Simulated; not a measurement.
# TiC3: from a guess to a relaxed structure

The task: take a trial cell of TiC3 to zero force and stress.

Program: an electronic-structure code. Level of theory: DFT PBE, scalar-relativistic, plane waves, PAW. These are calculated values, not measurements.

## 1. The starting structure

The structure is cubic, space group Pm-3n (No. 223). The conventional cell has a = 4.552 Å, b = 4.552 Å, c = 4.552 Å, α = 90.00°, β = 90.00°, γ = 90.00°. Around Ti (site symmetry m-3) lie 12 C at 2.54 Å. C (site symmetry -4m2) has 2 C at 2.28 Å and 4 Ti at 2.54 Å as nearest neighbours.

Coordinates:

```cif
data_structure
_symmetry_space_group_name_H-M 'Pm-3n'
_symmetry_Int_Tables_number 223
_cell_length_a 4.5520
_cell_length_b 4.5520
_cell_length_c 4.5520
_cell_angle_alpha 90.000
_cell_angle_beta 90.000
_cell_angle_gamma 90.000
_cell_volume 94.32
loop_
_atom_site_label
_atom_site_type_symbol
_atom_site_symmetry_multiplicity
_atom_site_Wyckoff_symbol
_atom_site_fract_x
_atom_site_fract_y
_atom_site_fract_z
_atom_site_occupancy
Ti1 Ti 2 a 0.00000 0.00000 0.00000 1
C1 C 6 c 0.25000 0.00000 0.50000 1
```

The cell is invented: species swapped into a database cell of Mo3Os (Pm-3n, No. 223), with C on the Mo sites and Ti on the Os sites. Lengths come from tabulated atomic sizes and are only a guess.

## 2. Probe: one point on a coarse mesh

input.yaml reads:

```yaml
crystal:
  lattice:
    - [4.55204283, 0.0, 0.0]
    - [0.0, 4.55204283, 0.0]
    - [0.0, 0.0, 4.55204283]
  atoms:
    - { symbol: Ti, position: [0.0, 0.0, 0.0] }
    - { symbol: Ti, position: [0.5, 0.5, 0.5] }
    - { symbol: C, position: [0.25, 0.0, 0.5] }
    - { symbol: C, position: [0.75, 0.0, 0.5] }
    - { symbol: C, position: [0.0, 0.5, 0.25] }
    - { symbol: C, position: [0.0, 0.5, 0.75] }
    - { symbol: C, position: [0.5, 0.75, 0.0] }
    - { symbol: C, position: [0.5, 0.25, 0.0] }
basis:
  ecutwfc: 420
kpoints:
  mp_grid: { grid: [4, 4, 4] }
hamiltonian:
  xc: pbe
scf:
  occupations: { method: gaussian, width: 0.1 }
  lower_state_search: "off"
output:
  forces: true
  stress: true
  eigenvalues: true
```

Run with:

```sh
> dft run input.yaml --threads 1 --pin off --max-ram 2560MiB --backend cpu --events-out ev --progress --plain --runs-dir out
```

The program printed (excerpt; [...] marks lines left out):

```text
Warning: RAYON_NUM_THREADS=1 ignored (pool sized by the plan → 1); use --threads N
[...]
Pseudopotentials: kind: paw
Pseudopotential: Ti, paw, valence charge 12, recommended cutoff 420 eV (normal), Ti.paw
Pseudopotential: C, paw, valence charge 4, recommended cutoff 420 eV (normal), C.paw
Functional definition: PBE
[...]
Crystal: 8 atoms, lattice volume = 94.323 Å³
Basis set: ecut = 420 eV, 1839 PW (Γ), exchange–correlation on 64×64×64 points (8 copies of the dense FFT grid, shifted against one another)
Bands: 32, of which v1, the nominal top of the filled ones, is band 24 counted from 1 (23 counted from 0)
Symmetry: 48 space group operations
Space group: Pm-3n (ITA 223), of the structure as read, at distance tolerance 4.6e-5 Å
[...]
Entropy (-TS):   -0.030017 eV (-3.752 meV/atom)
Fermi energy:    8.427067 eV
[...]
--- Forces (eV/Å), atoms counted from 1 ---
  atom   1  Ti     0.00000000    -0.00000000    -0.00000000
  atom   2  Ti     0.00000000     0.00000000     0.00000000
  atom   3  C     -0.00000000    -0.00000000     0.00000000
  atom   4  C      0.00000000     0.00000000     0.00000000
  atom   5  C      0.00000000     0.00000000     0.00000000
  atom   6  C      0.00000000     0.00000000    -0.00000000
  atom   7  C      0.00000000     0.00000000     0.00000000
  atom   8  C     -0.00000000    -0.00000000     0.00000000
[...]
--- Stress (GPa, compression-positive) ---
      -36.953614       0.000000       0.000000
       -0.000000     -36.953614       0.000000
        0.000000      -0.000000     -36.953614
  P = ⅓ Tr σ = -36.9536 GPa (-369.536 kbar)
--- Band table (eV; the first three rows and the last of 10) ---
[...]
```

It took 2.5 s on 1 thread of Intel Xeon at 2.70GHz, shared host; peak memory 0.36 GiB.

From the probe: pressure -37.0 GPa, largest force 0.00 eV/Å, gap on this mesh none (metal). A cheap, loose relaxation comes first.

(Continued in part 2 of 3.)
